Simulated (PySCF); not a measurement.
# Pu⁵⁴⁺, Am⁵⁵⁺: ionisation energies with spin-orbit coupling

Aim: the ionisation energy of these ions from differences of total energies, at each level of theory, and how far each lands from the tabulated value where there is one.

The numbers are computed with PySCF 2.14.0 (two-component X2C-1e, generalised determinants), except any that are marked as measured or tabulated.

**1. The system**

```
Elements                                  : plutonium (Z = 94), americium (Z = 95)
Basis                                     : one for each species, given in its step
Hamiltonian                               : two-component X2C-1e, Gaussian nucleus, no Breit or QED terms; spin-orbit coupling, run by run: off; screened by Boettger's factors
Core shells frozen in the correlated runs : [Ar] 3d10 (for Pu⁵⁴⁺)
State 1                                   : Pu⁵⁴⁺: [Kr] 4d4; 4d3/2 filled at m_j = -3/2, -1/2, +1/2, +3/2
State 2                                   : Am⁵⁵⁺: [Kr] 4d4; 4d3/2 filled at m_j = -3/2, -1/2, +1/2, +3/2
Needed too, but not shown                 : Pu⁵⁵⁺ [Kr] 4d3 (4F), Am⁵⁶⁺ [Kr] 4d3 (4F)
Methods                                   : GHF, GMP2
```

Outer shells as boxes (Hund's rule):

Pu54+ [Kr] 4d4
```
[Kr] core
4d [↑ ][↑ ][↑ ][↑ ][  ]
```

Am55+ [Kr] 4d4
```
[Kr] core
4d [↑ ][↑ ][↑ ][↑ ][  ]
```

A driver program built on PySCF's X2C-1e integrals ran all steps in one process from the settings above; there is no separate input file.

It was started by

```console
> OMP_NUM_THREADS=1 python sorun2.py TASK.json OUT
```

The integrals over 124 functions and the set-up took 0.75 s of CPU time.

**2. Pu⁵⁴⁺**

Basis: an even-tempered Gaussian basis (16 s from 8.6 bohr⁻², ratio 2.8; 14 p from 11 bohr⁻², ratio 2.8; 9 d from 11 bohr⁻², ratio 2.8; 3 f from 43 bohr⁻², ratio 3).

Level: GHF (spin-free).

The log of the run:

```text
cycle= 1 E= -27337.4690394999  delta_E= -2.73e+04  |FDS-SDF|= 0.147
cycle= 2 E= -27337.4823612809  delta_E= -0.0133  |FDS-SDF|= 0.0143
cycle= 3 E= -27337.4824525456  delta_E= -9.13e-05  |FDS-SDF|= 0.0016
cycle= 4 E= -27337.4824537238  delta_E= -1.18e-06  |FDS-SDF|= 3.36e-05
cycle= 5 E= -27337.4824537279  delta_E= -4.08e-09  |FDS-SDF|= 2.78e-06
```

Time after the integrals: 7.4 s (1 thread of Neoverse-V1, shared host).

Occupied spinors (without spin-orbit coupling the j labels only name the start):

| spinor shell | electrons | mean energy (eV) | weight of the nominal j | rms radius (bohr) |
| --- | --- | --- | --- | --- |
| 1s1/2 | 2 | -125485.7 | 1.000 | 0.0148 |
| 2s1/2 | 2 | -26190.6 | 1.000 | 0.0598 |
| 2p1/2 | 2 | -22172.5 | 0.667 | 0.0570 |
| 2p3/2 | 4 | -22169.8 | 0.833 | 0.0570 |
| 3s1/2 | 2 | -8816.0 | 1.000 | 0.151 |
| 3p1/2 | 2 | -7681.6 | 0.667 | 0.157 |
| 3p3/2 | 4 | -7678.8 | 0.833 | 0.157 |
| 3d3/2 | 4 | -6722.8 | 0.700 | 0.143 |
| 3d5/2 | 6 | -6720.0 | 0.800 | 0.143 |
| 4s1/2 | 2 | -4031.2 | 1.000 | 0.316 |
| 4p1/2 | 2 | -3620.6 | 0.667 | 0.333 |
| 4p3/2 | 4 | -3614.7 | 0.833 | 0.333 |
| 4d3/2 | 4 | -3261.9 | 0.500 | 0.327 |

M_J = 0, ⟨J²⟩ = 4.001, ⟨L²⟩ = 6.000, ⟨S²⟩ = 6.000.

Level: GMP2 (spin-free).

No log was kept for this step.

It took 2.7 s on 1 thread of Neoverse-V1, shared host, the integrals not counted.

With 12 electrons correlated and 90 very high virtual spinors dropped, the MP2 correlation energy is -0.26777 hartree. Largest pairs: 4d3/2-4p3/2 -0.0742, 4p3/2-4p3/2 -0.0488, 4p1/2-4p3/2 -0.0392, 4d3/2-4p1/2 -0.0343, 4d3/2-4d3/2 -0.0209.

Level: GHF (screened spin-orbit).

The log of the run:

```text
cycle= 1 E= -27441.6523222536  delta_E= -2.74e+04  |FDS-SDF|= 0.888
cycle= 2 E= -27441.7071959611  delta_E= -0.0549  |FDS-SDF|= 0.0161
cycle= 3 E= -27441.7072858204  delta_E= -8.99e-05  |FDS-SDF|= 0.000837
cycle= 4 E= -27441.7072860708  delta_E= -2.5e-07  |FDS-SDF|= 5.98e-05
cycle= 5 E= -27441.7072860725  delta_E= -1.76e-09  |FDS-SDF|= 1.75e-06
```

Time after the integrals: 18 s (1 thread of Neoverse-V1, shared host).

The outer occupied spinors:

| spinor shell | electrons | mean energy (eV) | weight of the nominal j | rms radius (bohr) |
| --- | --- | --- | --- | --- |
| 3p1/2 | 2 | -8432.7 | 1.000 | 0.144 |
| 3p3/2 | 4 | -7400.4 | 1.000 | 0.162 |
| 3d3/2 | 4 | -6843.8 | 1.000 | 0.140 |
| 3d5/2 | 6 | -6626.1 | 1.000 | 0.145 |
| 4s1/2 | 2 | -4025.5 | 1.000 | 0.316 |
| 4p1/2 | 2 | -3877.3 | 1.000 | 0.310 |
| 4p3/2 | 4 | -3517.1 | 1.000 | 0.342 |
| 4d3/2 | 4 | -3293.3 | 1.000 | 0.323 |

M_J = 0, ⟨J²⟩ = 0.000, ⟨L²⟩ = 2.647, ⟨S²⟩ = 2.647.

Level: GMP2 (screened spin-orbit).

The driver printed no log here.

Time after the integrals: 1.1 s (1 thread of Neoverse-V1, shared host).

With 12 electrons correlated and 90 very high virtual spinors dropped, the MP2 correlation energy is -0.31972 hartree. Largest pairs: 4p3/2-4p3/2 -0.1041, 4d3/2-4p3/2 -0.0836, 4d3/2-4d3/2 -0.0432, 4d3/2-4s1/2 -0.0196, 4p1/2-4p3/2 -0.0170.

**3. Am⁵⁵⁺: the ladder of methods**

Basis: an uncontracted even-tempered set (16 s from 8.9 bohr⁻², ratio 2.8; 14 p from 12 bohr⁻², ratio 2.8; 9 d from 12 bohr⁻², ratio 2.8; 3 f from 44 bohr⁻², ratio 3).

Level: GHF (spin-free).

The log of the run:

```text
cycle= 1 E= -28046.4666917130  delta_E= -2.8e+04  |FDS-SDF|= 0.15
cycle= 2 E= -28046.4792236264  delta_E= -0.0125  |FDS-SDF|= 0.0143
cycle= 3 E= -28046.4793080017  delta_E= -8.44e-05  |FDS-SDF|= 0.00154
cycle= 4 E= -28046.4793090560  delta_E= -1.05e-06  |FDS-SDF|= 3.21e-05
cycle= 5 E= -28046.4793090595  delta_E= -3.53e-09  |FDS-SDF|= 2.67e-06
```

It took 7.4 s on 1 thread of Neoverse-V1, shared host, the integrals not counted.

Occupied spinors (without spin-orbit coupling the j labels only name the start):

| spinor shell | electrons | mean energy (eV) | weight of the nominal j | rms radius (bohr) |
| --- | --- | --- | --- | --- |
| 1s1/2 | 2 | -128801.0 | 1.000 | 0.0145 |
| 2s1/2 | 2 | -26991.1 | 1.000 | 0.0589 |
| 2p1/2 | 2 | -22775.1 | 0.667 | 0.0563 |
| 2p3/2 | 4 | -22772.3 | 0.833 | 0.0562 |
| 3s1/2 | 2 | -9107.2 | 1.000 | 0.149 |
| 3p1/2 | 2 | -7919.1 | 0.667 | 0.155 |
| 3p3/2 | 4 | -7916.3 | 0.833 | 0.155 |
| 3d3/2 | 4 | -6932.5 | 0.700 | 0.141 |
| 3d5/2 | 6 | -6929.6 | 0.800 | 0.141 |
| 4s1/2 | 2 | -4170.7 | 1.000 | 0.311 |
| 4p1/2 | 2 | -3743.2 | 0.667 | 0.328 |
| 4p3/2 | 4 | -3737.2 | 0.833 | 0.328 |
| 4d3/2 | 4 | -3371.4 | 0.500 | 0.323 |

M_J = 0, ⟨J²⟩ = 4.001, ⟨L²⟩ = 6.000, ⟨S²⟩ = 6.000.

Level: GMP2 (spin-free).

This step left no log, only its results.

It took 2.6 s on 1 thread of Neoverse-V1, shared host, the integrals not counted.

With 12 electrons correlated and 90 very high virtual spinors dropped, the MP2 correlation energy is -0.26471 hartree. Largest pairs: 4d3/2-4p3/2 -0.0735, 4p3/2-4p3/2 -0.0482, 4p1/2-4p3/2 -0.0386, 4d3/2-4p1/2 -0.0339, 4d3/2-4d3/2 -0.0211.

Level: GHF (screened spin-orbit).

The log of the run:

```text
cycle= 1 E= -28158.6848823506  delta_E= -2.82e+04  |FDS-SDF|= 0.93
cycle= 2 E= -28158.7408809314  delta_E= -0.056  |FDS-SDF|= 0.0168
cycle= 3 E= -28158.7409671362  delta_E= -8.62e-05  |FDS-SDF|= 0.000966
cycle= 4 E= -28158.7409674337  delta_E= -2.98e-07  |FDS-SDF|= 5.99e-05
cycle= 5 E= -28158.7409674354  delta_E= -1.71e-09  |FDS-SDF|= 1.73e-06
```

It took 17 s on 1 thread of Neoverse-V1, shared host, the integrals not counted.

The outer occupied spinors:

| spinor shell | electrons | mean energy (eV) | weight of the nominal j | rms radius (bohr) |
| --- | --- | --- | --- | --- |
| 3p1/2 | 2 | -8715.1 | 1.000 | 0.141 |
| 3p3/2 | 4 | -7623.4 | 1.000 | 0.160 |
| 3d3/2 | 4 | -7059.2 | 1.000 | 0.138 |
| 3d5/2 | 6 | -6830.6 | 1.000 | 0.143 |
| 4s1/2 | 2 | -4164.5 | 1.000 | 0.311 |
| 4p1/2 | 2 | -4012.9 | 1.000 | 0.306 |
| 4p3/2 | 4 | -3635.4 | 1.000 | 0.335 |
| 4d3/2 | 4 | -3404.7 | 1.000 | 0.318 |

M_J = 0, ⟨J²⟩ = 0.000, ⟨L²⟩ = 2.655, ⟨S²⟩ = 2.655.

Level: GMP2 (screened spin-orbit).

The driver printed no log here.

It took 1.1 s on 1 thread of Neoverse-V1, shared host, the integrals not counted.

With 12 electrons correlated and 90 very high virtual spinors dropped, the MP2 correlation energy is -0.31763 hartree. Largest pairs: 4p3/2-4p3/2 -0.1039, 4d3/2-4p3/2 -0.0832, 4d3/2-4d3/2 -0.0434, 4d3/2-4s1/2 -0.0195, 4p1/2-4p3/2 -0.0164.

**4. Differences of total energies**

Ionisation energy: Pu⁵⁴⁺ [Kr] 4d4 [4d3/2^4, M_J = 0] → Pu⁵⁵⁺ [Kr] 4d3 [4d3/2^3, M_J = 3/2].

| method | value (eV) | less the reference (eV) |
| --- | --- | --- |
| GHF (spin-free) | 3258.5 | -31.5 |
| GMP2 (spin-free) | 3258.4 | -31.6 |
| GHF (screened spin-orbit) | 3292.0 | +2.0 |
| GMP2 (screened spin-orbit) | 3292.4 | +2.4 |

Reference: 3290 ± 5 eV (theoretical estimate listed by NIST; NIST Atomic Spectra Database, ionization energies). For this ion Breit and QED terms and the two-electron picture change, all absent here, are large against electron correlation. The spin-free rows have the spin-orbit operator switched off.

Ionisation energy: Am⁵⁵⁺ [Kr] 4d4 [4d3/2^4, M_J = 0] → Am⁵⁶⁺ [Kr] 4d3 [4d3/2^3, M_J = 3/2].

| method | value (eV) | less the reference (eV) |
| --- | --- | --- |
| GHF (spin-free) | 3368.1 | -33.9 |
| GMP2 (spin-free) | 3368.0 | -34.0 |
| GHF (screened spin-orbit) | 3403.4 | +1.4 |
| GMP2 (screened spin-orbit) | 3403.8 | +1.8 |

Reference: 3402 ± 5 eV (theoretical estimate listed by NIST; NIST Atomic Spectra Database, ionization energies). For this ion Breit and QED terms and the two-electron picture change, all absent here, are large against electron correlation. The spin-free rows have the spin-orbit operator switched off.

The differences also use runs on Pu⁵⁵⁺ [Kr] 4d3 (4F), Am⁵⁶⁺ [Kr] 4d3 (4F), which are not shown here.

**5. What came out**

| quantity | value |
| --- | --- |
| ionisation energy, Pu⁵⁴⁺ | GHF (spin-free) 3258.5, GMP2 (screened spin-orbit) 3292.4 eV; reference 3290 ± 5 |
| ionisation energy, Am⁵⁵⁺ | GHF (spin-free) 3368.1, GMP2 (screened spin-orbit) 3403.8 eV; reference 3402 ± 5 |

In words: For the first difference the methods span 34.039 eV, from GMP2 (spin-free) (3258.4) to GMP2 (screened spin-orbit) (3292.4). The reference is uncertain or not like for like (spin-orbit coupling or other relativistic terms), so no ranking of close methods is drawn. Spin-orbit coupling moves the first difference by +34.039 eV at GMP2. The basis is finite, and no extrapolation was made.
